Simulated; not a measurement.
Debugging a relaxation of cell and ions of LuTlS2, space group R-3m (the Python package of the program (0.2.0)).

The script, `lutls2_vcrelax.py`:
```python
# -*- coding: utf-8 -*-
'''Relax cell and ions of LuTlS2.'''

from dataclasses import dataclass

import dft as az
from ase import Atoms
from ase.data import atomic_numbers
from ase.io import write
from ase.neighborlist import neighbor_list
import matplotlib.pyplot as plt
import numpy as np
import spglib


@dataclass
class RunConfig:
    cutoff_ev: int = 120
    kmesh: tuple[int, ...] = (6, 6, 6)
    filling: str = 'fixed'
    max_iterations: int = 80
    fmax: float = 0.01


cfg = RunConfig()

def edges_and_angles(cell):
    cell = np.asarray(cell)
    a, b, c = np.linalg.norm(cell, axis=1)
    cosines = cell[1] @ cell[2] / (b * c), cell[0] @ cell[2] / (a * c), cell[0] @ cell[1] / (a * b)
    return (a, b, c, *np.degrees(np.arccos(cosines)))


def main():
    lutls2 = (
        az.Lattice.from_parameters(7.835535, 7.835535, 7.835535, alpha=28.97138, beta=28.97138, gamma=28.97138)
        .atom('Lu', (0.0, 0.0, 0.0))
        .atom('Tl', (0.5, 0.5, 0.5))
        .atom('S', (0.73113, 0.73113, 0.73113))
        .atom('S', (0.26887, 0.26887, 0.26887))
    )

    # edges free, angles fixed
    job = (
        lutls2.calculation()
        .functional(az.Functional.PBESOL)
        .basis(cfg.cutoff_ev)
        .kpoints(*cfg.kmesh)
        .occupations(cfg.filling)
        .scf(max_iterations=cfg.max_iterations)
        .relax(force_tolerance=cfg.fmax, max_steps=30, fix_cell=['angles'], stress_tolerance=0.05)
    )
    steps = []


    def follow(event):
        if event['event'] != 'relax_step':
            return
        row = event['data']
        steps.append(row)
        print(f'step {row["step"]:3d}  E = {row["lagrangian_ev"]:.5f} eV  largest force component = {row["allowed_force_max_ev_ang"]:.4f} eV/A  P = {row["pressure_gpa"]:.3f} GPa')


    res = job.session().plan(threads=1).execute(on_event=follow)
    summary = res.report

    first, last = steps[0], steps[-1]
    symbols = [site.symbol for site in res.lattice.sites]
    print(f'energy gained {first["lagrangian_ev"] - last["lagrangian_ev"]:.4f} eV in {len(steps) - 1} steps')
    for label, vectors in (('before', first['cell_ang']), ('after', res.lattice.cell_ang)):
        print(label, 'a b c (A) {:.4f} {:.4f} {:.4f}  angles {:.2f} {:.2f} {:.2f}'.format(*edges_and_angles(vectors)), f' V = {abs(np.linalg.det(vectors)):.3f} A^3')
    print('final stress xx yy zz (GPa, compression positive):', np.round(np.diag(summary['stress_gpa']), 3) + 0.0)

    fig, (top, bottom) = plt.subplots(2, 1, sharex=True, figsize=(4.5, 4))
    top.plot([s['lagrangian_ev'] - last['lagrangian_ev'] for s in steps], 'o-')
    top.set_ylabel('E - E(final) (eV)')
    bottom.semilogy([max(s['allowed_force_max_ev_ang'], 1e-6) for s in steps], 's-')
    bottom.set(xlabel='step', ylabel='largest force (eV/A)')
    fig.tight_layout()
    fig.savefig('relax.png', dpi=100)

    fractions = [site.position_frac for site in res.lattice.sites]
    numbers = [atomic_numbers[s] for s in symbols]
    for tolerance in (1e-3, 1e-2, 1e-1):
        print(f'space group at {tolerance} A:', spglib.get_spacegroup((res.lattice.cell_ang, fractions, numbers), symprec=tolerance))

    relaxed = Atoms(symbols, positions=[site.position_ang for site in res.lattice.sites], cell=res.lattice.cell_ang, pbc=True)
    write('relaxed.vasp', relaxed, format='vasp')

    final = Atoms(symbols, positions=last['positions_ang'], cell=res.lattice.cell_ang, pbc=True)
    i, j, d = neighbor_list('ijd', final, 4.5)
    print('neighbours within 1.1 times the shortest distance of each atom (A)')
    for atom in range(len(final)):
        near = [m for m in np.argsort(d) if i[m] == atom]
        shell = [m for m in near if d[m] < 1.1 * d[near[0]]]
        print(f'{symbols[atom]}{atom} ({len(shell)}):', ', '.join(f'{symbols[j[m]]} {d[m]:.3f}' for m in shell))

    for key in ('converged', 'n_iterations', 'n_electrons', 'n_kpoints', 'n_pw', 'n_symmetry_ops', 'free_energy_ev', 'fermi_energy_ev'):
        print(f'{key:18s} {summary[key]}')


if __name__ == '__main__':
    main()
```

`python lutls2_vcrelax.py` gives:
```text
DeckWarning: basis.ecutwfc = 120 eV is below the records' recommended 420 eV, and the density's cutoff is lower with it unless basis.ecutrho_ratio is high enough to keep the records' density cutoff: compare with a run at a higher cutoff
RunWarning: iter 1: σ=0 fill of 25 bands saw a band overlap (occupied 11.1301 eV > unoccupied 11.0968 eV) — on an unconverged iterate often a transient of an unconverged empty band; one that stands at the close is told there (band_overlap_at_count); if the run fails to converge, the spectrum is likely genuinely metallic at σ=0 — use a smearing of finite width or the tetrahedron method (which not every kind of run takes: see the entry of scf.occupations.method in the input reference), with at least one empty band (raise scf.n_extra_bands, or leave it out; where the count is already the smallest k-point's plane-wave count, raise basis.ecutwfc first)
step   1  E = -27489.52786 eV  largest force component = 1.2812 eV/A  P = 29.251 GPa
step   2  E = -27378.87474 eV  largest force component = 2.1643 eV/A  P = -520.612 GPa
step   3  E = -27484.76351 eV  largest force component = 1.2906 eV/A  P = 1.603 GPa
step   4  E = -27483.77763 eV  largest force component = 1.2601 eV/A  P = -3.977 GPa
step   5  E = -27483.72137 eV  largest force component = 1.1083 eV/A  P = -3.940 GPa
step   6  E = -27483.77908 eV  largest force component = 0.0399 eV/A  P = 0.013 GPa
step   7  E = -27483.75043 eV  largest force component = 0.0017 eV/A  P = 0.018 GPa
step   8  E = -27490.93841 eV  largest force component = 0.0243 eV/A  P = 37.614 GPa
step   9  E = -27484.25987 eV  largest force component = 0.0112 eV/A  P = -1.368 GPa
step  10  E = -27484.49168 eV  largest force component = 0.0004 eV/A  P = -0.010 GPa
step  11  E = -27491.83828 eV  largest force component = 0.0273 eV/A  P = 33.035 GPa
step  12  E = -27486.15494 eV  largest force component = 0.0006 eV/A  P = -0.152 GPa
step  13  E = -27486.18214 eV  largest force component = 0.0001 eV/A  P = 0.002 GPa
step  14  E = -27492.15009 eV  largest force component = 0.0446 eV/A  P = 30.906 GPa
step  15  E = -27486.92828 eV  largest force component = 0.0156 eV/A  P = 1.069 GPa
step  16  E = -27486.80173 eV  largest force component = 0.0056 eV/A  P = 0.260 GPa
step  17  E = -27486.74993 eV  largest force component = 0.0000 eV/A  P = -0.003 GPa
step  18  E = -27493.48546 eV  largest force component = 0.0096 eV/A  P = 13.139 GPa
step  19  E = -27491.21741 eV  largest force component = 0.0002 eV/A  P = 0.492 GPa
step  20  E = -27491.12824 eV  largest force component = 0.0000 eV/A  P = 0.006 GPa
step  21  E = -27493.91199 eV  largest force component = 0.0071 eV/A  P = 7.373 GPa
step  22  E = -27492.56741 eV  largest force component = 0.0003 eV/A  P = 0.056 GPa
step  23  E = -27492.55679 eV  largest force component = 0.0000 eV/A  P = -0.006 GPa
step  24  E = -27493.31476 eV  largest force component = 0.0157 eV/A  P = 8.217 GPa
step  25  E = -27491.80606 eV  largest force component = 0.0074 eV/A  P = 0.081 GPa
step  26  E = -27491.79603 eV  largest force component = 0.0060 eV/A  P = 0.086 GPa
step  27  E = -27491.78532 eV  largest force component = 0.0000 eV/A  P = -0.001 GPa
step  28  E = -27492.70700 eV  largest force component = 0.0016 eV/A  P = 8.373 GPa
step  29  E = -27491.18971 eV  largest force component = 0.0014 eV/A  P = 0.174 GPa
step  30  E = -27491.15593 eV  largest force component = 0.0000 eV/A  P = -0.007 GPa
step  31  E = -27491.83887 eV  largest force component = 0.0020 eV/A  P = 8.584 GPa
Traceback (most recent call last):
  File "lutls2_vcrelax.py", line 103, in <module>
    main()
    ~~~~^^
  File "lutls2_vcrelax.py", line 64, in main
    res = job.session().plan(threads=1).execute(on_event=follow)
dft.CellRelaxationUnmetError: variable-cell relaxation did not converge after 31 `relax_step` rows, as none of its last 8 fresh-basis SCF(s) at a relaxed cell met both thresholds with a finite energy. The last misses `relax.cell.stress_tol`: largest allowed force component 1.96e-3 eV/Å (`relax.f_tol` 1.00e-2 eV/Å), stress off the target on the free part of the cell 8.58e0 GPa (`relax.cell.stress_tol` 5.00e-2 GPa), F+E_penalty+E_count -27491.83886794 eV. The closest is row 21, whose structure comes with this error. Larger ratio of force or stress to its threshold at each such SCF whose figures are numbers: 752.271, 660.705, 618.120, 262.773, 147.460, 164.348, 167.462, 171.676. The dense FFT grid had 15×15×30 points (the axes are those of the FFT boxes, which basis.fft_grid_basis lays along [[1, 0, -1], [0, 1, -1], [0, 0, 1]] of the cell's own vectors) at the cell where the steps before the first such SCF started and at every such SCF. After the last such SCF `relax.max_steps` ran out. If the threshold ratios fall while the rows' cell is stable, continue in a new run from this error's structure with a larger `relax.max_steps`. Ratios that fall only as the cell collapses won't [...]
The last result that the run could keep is in <dir> where next_state_free_energy_ev on a file's second line is a number, the run has left its state, where lower_state_in_no_save there is true it has gone on to a lower one that no save has, where lower_state_not_kept there is true it has shown a lower one that it does not keep, where withdrawn there is true it has taken that telling back, where relaxation_convergence_pending there is true the relaxation had not been seen to end on it, where checkpoint_pending there is true a resume need not go on from it, and where ended_on there is non_converged, with further_exchange_loops ahead (goes_on_to, as later_telling there has it, where it stands), the run gives no result, that one neither; one whose goes_on_to is unconverged_end is of a structure not shown to be relaxed.
```
(Warnings from the package without file and line, shortened.)

What is wrong, and how is it mended?

The fault: the plane-wave cutoff is far below what the potentials need. The change:

```diff
--- before
+++ after
@@ -17,3 +17,2 @@
 class RunConfig:
-    cutoff_ev: int = 120
     kmesh: tuple[int, ...] = (6, 6, 6)
@@ -46,3 +45,3 @@
         .functional(az.Functional.PBESOL)
-        .basis(cfg.cutoff_ev)
+        .basis(16 * az.Ha)
         .kpoints(*cfg.kmesh)
```

The mended script runs so:

`python lutls2_vcrelax.py` gives:
```text
step   1  E = -27682.77216 eV  largest force component = 0.0654 eV/A  P = -1.745 GPa
step   2  E = -27682.79532 eV  largest force component = 0.0592 eV/A  P = 0.407 GPa
step   3  E = -27682.79597 eV  largest force component = 0.0333 eV/A  P = -0.086 GPa
step   4  E = -27682.79611 eV  largest force component = 0.0010 eV/A  P = -0.007 GPa
step   5  E = -27682.79560 eV  largest force component = 0.0012 eV/A  P = -0.010 GPa
energy gained 0.0234 eV in 4 steps
before a b c (A) 7.8355 7.8355 7.8355  angles 28.97 28.97 28.97  V = 99.825 A^3
after a b c (A) 7.7365 7.7365 7.7365  angles 28.97 28.97 28.97  V = 96.086 A^3
final stress xx yy zz (GPa, compression positive): [-0.108  0.036  0.043]
space group at 0.001 A: R-3m (166)
space group at 0.01 A: R-3m (166)
space group at 0.1 A: R-3m (166)
neighbours within 1.1 times the shortest distance of each atom (A)
Lu0 (6): S 2.671, S 2.671, S 2.671, S 2.671, S 2.671, S 2.671
Tl1 (6): S 3.164, S 3.164, S 3.164, S 3.164, S 3.164, S 3.164
S2 (3): Lu 2.671, Lu 2.671, Lu 2.671
S3 (3): Lu 2.671, Lu 2.671, Lu 2.671
converged          True
n_iterations       6
n_electrons        50.0
n_kpoints          32
n_pw               2035
n_symmetry_ops     12
free_energy_ev     -27682.795596337433
fermi_energy_ev    9.53442433615612
```

It writes `relaxed.vasp`:
```text
Lu Tl S
 1.0000000000000000
     7.7364614008130683    0.0000000000000000   -0.0000000000000000
     6.7683342901653596    3.7473305088879303    0.0000000000000000
     6.7683342901653596    1.7486068828714467    3.3143415502957554
 Lu  Tl  S
   1   1   2
Cartesian
 -0.0000000000000000  0.0000000000000000  0.0000000000000000
 10.6365649905718929  2.7479686958796883  1.6571707751478777
 15.5829131767353246  4.0258633908819297  2.4278090089274311
  5.6902168044084620  1.4700740008774469  0.8865325413683245
```

Caveats:
- Absolute energies stand on the zero of these potentials, so only differences at equal settings mean something. A total without «per atom» is that of the whole cell that was run.
- With fixed filling the reported Fermi level is the top filled level among the k-points of the SCF.
- The zero of the levels is a convention of the potentials, so an absolute Fermi energy is no work function.
- Energies along a relaxation are free energies. Rows at an unchanged volume are solved on a plane-wave basis chosen afresh for that cell, so the energy can jump there; the script counts such rows among its steps.
- Edges and angles are those of the cell as typed, here a primitive one, not of the conventional cell.
- Spin-orbit coupling, which matters for elements this heavy, is left out.
- The structure comes from a database of computed cells and needn't be a stable or known phase.
- Finished in 26 s on 1 thread of Arm Neoverse V2, on a shared host, peak memory 0.58 GiB.
